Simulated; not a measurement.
# Si2Ni: a test of stability by relaxation

The task, for Si2Ni: break the symmetry and see whether a relaxation comes back and disturb the structure and relax it again.

The COD entry's cell or inner coordinates are ideal or old and differ from later refinements, so a difference from it is no clean test against experiment.

Computed with an electronic-structure code (DFT PBE, scalar-relativistic, plane waves, PAW, unless a step's input says otherwise).

2 further runs of the same task are left out: 1 that didn't finish, 1 set aside as unsound or not needed.

### Step 1. The starting structure

Symmetry: Fm-3m, No. 225, cubic system. The conventional cell has a = 5.447 Å, b = 5.447 Å, c = 5.447 Å, α = 90.00°, β = 90.00°, γ = 90.00°. Si (site symmetry -43m) is surrounded by 4 Ni at 2.36 Å. Ni (site symmetry m-3m) has 8 Si at 2.36 Å as nearest neighbours.

Structure file:

```
CELL_PARAMETERS angstrom
0.00000 2.72341 2.72341
2.72341 0.00000 2.72341
2.72341 2.72341 0.00000
ATOMIC_POSITIONS crystal
Si 0.25000 0.25000 0.25000
Si 0.75000 0.75000 0.75000
Ni 0.00000 0.00000 0.00000
```

It is the result of an earlier relaxation at this level (volume 13.47 Å³/atom; gap on the mesh: none (metal)).

### Step 2. The reference: the undisturbed cell on the scan's mesh

input.yaml

```yaml
crystal:
  lattice:
    - [0.0, 2.7234128963, 2.7234128963]
    - [2.7234128963, 0.0, 2.7234128963]
    - [2.7234128963, 2.7234128963, 0.0]
  atoms:
    - { symbol: Si, position: [0.25, 0.25, 0.25] }
    - { symbol: Si, position: [0.75, 0.75, 0.75] }
    - { symbol: Ni, position: [0.0, 0.0, 0.0] }
basis:
  ecutwfc: 420
kpoints:
  mp_grid: { grid: [10, 10, 10] }
hamiltonian:
  xc: pbe
scf:
  occupations: { method: gaussian, width: 0.15 }
output:
  forces: true
  stress: true
  eigenvalues: true
  write_density: true
  write_potential: true
  elf: true
  volumetric_format: npy
```

The run is started by

```console
$ dft run input.yaml --threads 1 --pin off --max-ram 2560MiB --backend cpu --events-out ev --progress --plain --runs-dir out
```

Output (excerpt; [...] marks lines left out):

```text
Warning: RAYON_NUM_THREADS=1 ignored (pool sized by the plan → 1); use --threads N
[...]
Pseudopotentials: kind: paw
Pseudopotential: Si, paw, valence charge 4, recommended cutoff 420 eV (normal), Si.paw
Pseudopotential: Ni, paw, valence charge 18, recommended cutoff 420 eV (normal), Ni.paw
Functional definition: PBE
[...]
Crystal: 3 atoms, lattice volume = 40.399 Å³
Basis set: ecut = 420 eV, 749 PW (Γ), exchange–correlation on 54×54×54 points (8 copies of the dense FFT grid, shifted against one another)
Bands: 17, of which v1, the nominal top of the filled ones, is band 13 counted from 1 (12 counted from 0)
Symmetry: 48 space group operations
Space group: Fm-3m (ITA 225), of the structure as read, at distance tolerance 3.4e-5 Å
[...]
SCF converged after 7 iterations
Free energy (F): -7112.409747 eV
[...]
E sigma→0 (E₀):  -7112.404373 eV
Entropy (-TS):   -0.010747 eV (-3.582 meV/atom)
Fermi energy:    12.849139 eV
[...]
--- Forces (eV/Å), atoms counted from 1 ---
  atom   1  Si     0.00000000     0.00000000     0.00000000
  atom   2  Si     0.00000000    -0.00000000     0.00000000
  atom   3  Ni    -0.00000000     0.00000000    -0.00000000
[...]
--- Stress (GPa, compression-positive) ---
       -0.146494      -0.000000      -0.000000
        0.000000      -0.146494       0.000000
        0.000000       0.000000      -0.146494
  P = ⅓ Tr σ = -0.1465 GPa (-1.465 kbar)
--- Band table (eV; the first three rows and the last of 47) ---
  k-point 0: bands = ["-91.6515", "-52.0461", "-52.0461", "-52.0461", "-0.7697", "7.8195", "7.8195", "7.8195", "9.4991", "9.4991", "12.4090", "14.5753", "14.5753", "14.5753", "15.1804", "15.1804", "15.1804"]
[...]
```

Wall time 5.1 s (1 thread of Intel Xeon Platinum 8259CL at 2.50GHz (Skylake/Cascade Lake), shared host); peak memory 0.39 GiB.

The maps below are laid out on this run's own conventional cell (a, b, c = 5.447, 5.447, 5.447 Å).

Density in a lattice plane of the grid's cell (edges 5.45 and 5.45 Å, at 0.250 of the third edge), which holds Si.

Values in e/Å³, 12 rows by 12 columns:
```
0.22 0.26 0.35 0.38 0.35 0.26 0.22 0.26 0.35 0.38 0.35 0.26
0.28 0.35 0.35 0.24 0.35 0.35 0.28 0.35 0.35 0.24 0.35 0.35
0.31 0.38 0.24 0.05 0.24 0.38 0.31 0.38 0.24 0.05 0.24 0.38
0.28 0.35 0.35 0.24 0.35 0.35 0.28 0.35 0.35 0.24 0.35 0.35
0.22 0.26 0.35 0.38 0.35 0.26 0.22 0.26 0.35 0.38 0.35 0.26
0.19 0.22 0.28 0.31 0.28 0.22 0.19 0.22 0.28 0.31 0.28 0.22
0.22 0.26 0.35 0.38 0.35 0.26 0.22 0.26 0.35 0.38 0.35 0.26
0.28 0.35 0.35 0.24 0.35 0.35 0.28 0.35 0.35 0.24 0.35 0.35
0.31 0.38 0.24 0.05 0.24 0.38 0.31 0.38 0.24 0.05 0.24 0.38
0.28 0.35 0.35 0.24 0.35 0.35 0.28 0.35 0.35 0.24 0.35 0.35
0.22 0.26 0.35 0.38 0.35 0.26 0.22 0.26 0.35 0.38 0.35 0.26
0.19 0.22 0.28 0.31 0.28 0.22 0.19 0.22 0.28 0.31 0.28 0.22
```
Columns run along the first of these edges and rows up along the second, over one cell in 12 and 12 even steps from the bottom left corner. Atoms in the plane (fractional): Si at (0.25, 0.25), Si at (0.75, 0.75), Si at (0.25, 0.75), Si at (0.75, 0.25).

ELF in the same plane.

Values, 12 rows by 12 columns:
```
0.36 0.50 0.65 0.67 0.65 0.50 0.36 0.50 0.65 0.67 0.65 0.50
0.54 0.65 0.49 0.32 0.49 0.65 0.54 0.65 0.49 0.32 0.49 0.65
0.63 0.67 0.32 0.59 0.32 0.67 0.63 0.67 0.32 0.59 0.32 0.67
0.54 0.65 0.49 0.32 0.49 0.65 0.54 0.65 0.49 0.32 0.49 0.65
0.36 0.50 0.65 0.67 0.65 0.50 0.36 0.50 0.65 0.67 0.65 0.50
0.27 0.36 0.54 0.63 0.54 0.36 0.27 0.36 0.54 0.63 0.54 0.36
0.36 0.50 0.65 0.67 0.65 0.50 0.36 0.50 0.65 0.67 0.65 0.50
0.54 0.65 0.49 0.32 0.49 0.65 0.54 0.65 0.49 0.32 0.49 0.65
0.63 0.67 0.32 0.59 0.32 0.67 0.63 0.67 0.32 0.59 0.32 0.67
0.54 0.65 0.49 0.32 0.49 0.65 0.54 0.65 0.49 0.32 0.49 0.65
0.36 0.50 0.65 0.67 0.65 0.50 0.36 0.50 0.65 0.67 0.65 0.50
0.27 0.36 0.54 0.63 0.54 0.36 0.27 0.36 0.54 0.63 0.54 0.36
```
Columns run along the first of these edges and rows up along the second, over one cell in 12 and 12 even steps from the bottom left corner. Atoms in the plane (fractional): Si at (0.25, 0.25), Si at (0.75, 0.75), Si at (0.25, 0.75), Si at (0.75, 0.25).

Both are smooth fields of the valence electrons: close to the nuclei they are not physical.

The highest ELF values outside the cores: 0.77 on the Si–Ni line, 0.9 Å from Si.

Reference values: F = -7112.4097 eV; pressure -0.15 GPa; largest force 0.000 eV/Å; gap on the mesh none (metal).

### Step 3. Changed: basis.precision f64, occupations.method fermi_dirac, occupations.width 0.025, eigensolver.kind davidson

Changes to input.yaml since step 2:

```diff
@@ -11,2 +11,3 @@
   ecutwfc: 420
+  precision: f64
 kpoints:
@@ -16,10 +17,7 @@
 scf:
-  occupations: { method: gaussian, width: 0.15 }
+  occupations: { method: fermi_dirac, width: 0.025 }
+  eigensolver: { kind: davidson }
 output:
   forces: true
+  eigenvalues: true
   stress: true
-  eigenvalues: true
-  write_density: true
-  write_potential: true
-  elf: true
-  volumetric_format: npy
```

The run is started by

```console
$ dft run input.yaml --threads 1 --pin off --max-ram 2560MiB --backend cpu --events-out ev --progress --plain --runs-dir out
```

Output (excerpt; [...] marks lines left out):

```text
Warning: RAYON_NUM_THREADS=1 ignored (pool sized by the plan → 1); use --threads N
[...]
Pseudopotentials: kind: paw
Pseudopotential: Si, paw, valence charge 4, recommended cutoff 420 eV (normal), Si.paw
Pseudopotential: Ni, paw, valence charge 18, recommended cutoff 420 eV (normal), Ni.paw
Functional definition: PBE
[...]
Crystal: 3 atoms, lattice volume = 40.399 Å³
[...]
  atom   3  Ni    -0.00000000     0.00000000     0.00000000
[...]
--- Stress (GPa, compression-positive) ---
       -0.197401       0.000000       0.000000
       -0.000000      -0.197401      -0.000000
        0.000000       0.000000      -0.197401
  P = ⅓ Tr σ = -0.1974 GPa (-1.974 kbar)
--- Band table (eV; the first three rows and the last of 47) ---
  k-point 0: bands = ["-91.6586", "-52.0529", "-52.0529", "-52.0529", "-0.7694", "7.8167", "7.8167", "7.8167", "9.4945", "9.4945", "12.4095", "14.5726", "14.5726", "14.5726", "15.1804", "15.1804", "15.1804"]
[...]
```

It took 4 s on 1 thread of Intel Xeon Platinum 8259CL at 2.50GHz (Skylake/Cascade Lake), shared host; peak memory 0.37 GiB.

```tsv
run	ending	energy change	pressure (GPa)	gap (eV)	force (eV/Å)	cycles	time
step 2	converged	0	-0.1	0.00	0.00	7	5.1 s
variant	converged	+0.2 meV/atom (σ→0)	-0.2	0.00	0.00	7	4 s
```

Changing the arithmetic precision, smearing and solver leaves the energy as it was (+0.2 meV/atom).

### Step 4. The disturbance

Cell sheared at random, sigma 0.03, atoms nudged by 0.01 Å. Displacements in the unstrained cell, with the mean shift removed:

```tsv
atom	ux (Å)	uy (Å)	uz (Å)
Si1	0.001	0.008	0.009
Si2	-0.005	-0.008	-0.004
Ni3	0.004	0.001	-0.005
```

Strain (xx, yy, zz, yz, xz, xy; engineering shear): (0.0405, -0.0150, -0.0255, -0.0723, -0.0404, -0.0228).

### Step 5. Single point of the disturbed structure

input.yaml

```yaml
crystal:
  lattice:
    - [-0.0861321723, 2.5839449661, 2.5555398353]
    - [2.7787320976, -0.1296141844, 2.5990218474]
    - [2.8026384358, 2.6513333163, -0.1535205225]
  atoms:
    - { symbol: Si, position: [0.2527574695, 0.2505029946, 0.2500259575] }
    - { symbol: Si, position: [0.7486843823, 0.7499713683, 0.7482142218] }
    - { symbol: Ni, position: [-0.0014418518, -0.0004743628, 0.0017598207] }
basis:
  ecutwfc: 420
kpoints:
  mp_grid: { grid: [10, 10, 10] }
hamiltonian:
  xc: pbe
scf:
  occupations: { method: gaussian, width: 0.15 }
output:
  forces: true
  stress: true
  eigenvalues: true
```

The run is started by

```console
$ dft run input.yaml --threads 1 --pin off --max-ram 2560MiB --backend cpu --events-out ev --progress --plain --runs-dir out
```

Output (excerpt; [...] marks lines left out):

```text
Warning: RAYON_NUM_THREADS=1 ignored (pool sized by the plan → 1); use --threads N
[...]
Pseudopotentials: kind: paw
Pseudopotential: Si, paw, valence charge 4, recommended cutoff 420 eV (normal), Si.paw
Pseudopotential: Ni, paw, valence charge 18, recommended cutoff 420 eV (normal), Ni.paw
Functional definition: PBE
[...]
Crystal: 3 atoms, lattice volume = 40.272 Å³
[...]
  atom   3  Ni    -0.04209439     0.00523492     0.05453859
[...]
--- Stress (GPa, compression-positive) ---
       -1.147760       3.084721       4.455505
        3.084721       2.550651       9.146516
        4.455505       9.146516       3.267899
  P = ⅓ Tr σ = 1.5569 GPa (15.569 kbar)
--- Band table (eV; the first three rows and the last of 504) ---
  k-point 0: bands = ["-91.6057", "-52.0320", "-51.9908", "-51.9833", "-0.7591", "7.6556", "7.8981", "8.0051", "9.4392", "9.6429", "12.2162", "14.0117", "14.6896", "14.8033", "14.9716", "15.1565", "15.9962"]
[...]
```

Run time: 42 s. Hardware: 1 thread of Intel Xeon Platinum 8259CL at 2.50GHz (Skylake/Cascade Lake), shared host; peak memory 0.68 GiB.

### Step 6. Variant: accuracy high, ecutwfc left out

Changes to input.yaml since step 5:

```diff
@@ -9,4 +9,2 @@
     - { symbol: Ni, position: [-0.0014418518, -0.0004743628, 0.0017598207] }
-basis:
-  ecutwfc: 420
 kpoints:
@@ -19,3 +17,4 @@
   forces: true
+  eigenvalues: true
   stress: true
-  eigenvalues: true
+accuracy: high
```

The run is started by

```console
$ dft run input.yaml --threads 1 --pin off --max-ram 2560MiB --backend cpu --events-out ev --progress --plain --runs-dir out
```

Output (excerpt; [...] marks lines left out):

```text
Warning: RAYON_NUM_THREADS=1 ignored (pool sized by the plan → 1); use --threads N
[...]
Pseudopotentials: kind: paw
Pseudopotential: Si, paw, valence charge 4, recommended cutoff 420 eV (normal), Si.paw
Pseudopotential: Ni, paw, valence charge 18, recommended cutoff 420 eV (normal), Ni.paw
Functional definition: PBE
[...]
Crystal: 3 atoms, lattice volume = 40.272 Å³
[...]
  atom   3  Ni    -0.04209220     0.00523413     0.05453771
[...]
--- Stress (GPa, compression-positive) ---
       -1.148298       3.084653       4.455413
        3.084653       2.550065       9.146305
        4.455413       9.146305       3.267270
  P = ⅓ Tr σ = 1.5563 GPa (15.563 kbar)
--- Band table (eV; the first three rows and the last of 504) ---
  k-point 0: bands = ["-91.6055", "-52.0319", "-51.9907", "-51.9831", "-0.7591", "7.6557", "7.8982", "8.0051", "9.4393", "9.6430", "12.2162", "14.0117", "14.6896", "14.8034", "14.9717", "15.1566", "15.9962"]
[...]
```

Wall time 53 s (1 thread of Intel Xeon Platinum 8259CL at 2.50GHz (Skylake/Cascade Lake), shared host); peak memory 0.69 GiB.

```tsv
run	ending	energy change	pressure (GPa)	gap (eV)	force (eV/Å)	cycles	time
step 5	converged	0	1.6	0.00	0.57	7	42 s
variant	converged	0.0 meV/atom	1.6	0.00	0.57	10	53 s
```

The changed input (accuracy level) leaves the energy the same to the digits printed.

[end of part 1 of 3]
